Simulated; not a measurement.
# LuHf4O: a trial structure relaxed

Where does this trial cell of LuHf4O go when cell and atoms are let free?

Program: an electronic-structure code. Level of theory: DFT PBE, scalar-relativistic, plane waves, PAW. These are calculated values, not measurements.

### Step 1. The system as given

The structure is cubic, space group F-43m (No. 216). Conventional cell: a = 7.660 Å, b = 7.660 Å, c = 7.660 Å, α = 90.00°, β = 90.00°, γ = 90.00°. Lu (site symmetry -43m) has 12 Hf at 3.18 Å and 4 O at 3.32 Å as nearest neighbours. Hf (site symmetry 3m) is surrounded by 6 Hf at 2.71 Å and 3 Lu at 3.18 Å and 3 O at 3.18 Å. O (site symmetry -43m) is surrounded by 12 Hf at 3.18 Å and 4 Lu at 3.32 Å.

As a file:

```
CELL_PARAMETERS angstrom
0.00000 3.83004 3.83004
3.83004 0.00000 3.83004
3.83004 3.83004 0.00000
ATOMIC_POSITIONS crystal
Lu 0.25000 0.25000 0.25000
Hf 0.87514 0.37457 0.87514
Hf 0.87514 0.87514 0.87514
Hf 0.87514 0.87514 0.37457
Hf 0.37457 0.87514 0.87514
O 0.50000 0.50000 0.50000
```

The cell is invented: species swapped into a database cell of SmDyFe4 (F-43m, No. 216), with O on the Sm sites, Lu on the Dy sites and Hf on the Fe sites. Lengths come from tabulated atomic sizes and are only a guess.

### Step 2. A first look at the guess

File input.yaml:

```yaml
crystal:
  lattice:
    - [0.0, 3.83003556, 3.83003556]
    - [3.83003556, 0.0, 3.83003556]
    - [3.83003556, 3.83003556, 0.0]
  atoms:
    - { symbol: Lu, position: [0.25, 0.25, 0.25] }
    - { symbol: Hf, position: [0.8751439, 0.37456831, 0.8751439] }
    - { symbol: Hf, position: [0.8751439, 0.8751439, 0.8751439] }
    - { symbol: Hf, position: [0.8751439, 0.8751439, 0.37456831] }
    - { symbol: Hf, position: [0.37456831, 0.8751439, 0.8751439] }
    - { symbol: O, position: [0.5, 0.5, 0.5] }
basis:
  ecutwfc: 420
kpoints:
  mp_grid: { grid: [4, 4, 4] }
hamiltonian:
  xc: pbe
scf:
  occupations: { method: gaussian, width: 0.1 }
  lower_state_search: "off"
output:
  forces: true
  stress: true
  eigenvalues: true
```

Command:

```console
$ dft run input.yaml --threads 1 --pin off --max-ram 2560MiB --backend cpu --events-out ev --progress --plain --runs-dir out
```

What it wrote, shortened:

```text
[...]
SCF converged after 10 iterations
Free energy (F): -78176.817780 eV
[...]
E sigma→0 (E₀):  -78176.800011 eV
Entropy (-TS):   -0.035538 eV (-5.923 meV/atom)
Fermi energy:    19.548551 eV
[...]
--- Forces (eV/Å), atoms counted from 1 ---
  atom   1  Lu     0.00000000    -0.00000000     0.00000000
  atom   2  Hf    -0.65787728     0.65787728    -0.65787728
  atom   3  Hf     0.65787728     0.65787728     0.65787728
  atom   4  Hf    -0.65787728    -0.65787728     0.65787728
  atom   5  Hf     0.65787728    -0.65787728    -0.65787728
  atom   6  O     -0.00000000     0.00000000    -0.00000000
[...]
--- Stress (GPa, compression-positive) ---
       21.232934      -0.000000      -0.000000
        0.000000      21.232934      -0.000000
        0.000000      -0.000000      21.232934
  P = ⅓ Tr σ = 21.2329 GPa (212.329 kbar)
--- Band table (eV; the first three rows and the last of 8) ---
[...]
```

Run time: 2.5 s. Hardware: 1 thread of AMD EPYC 9R45 (Zen 5), shared host; peak memory 0.47 GiB.

Read-out: pressure 21.2 GPa, largest force 1.14 eV/Å, gap on this mesh none (metal). A guess like this is first relaxed loosely on the coarse mesh.

[end of part 1 of 3]
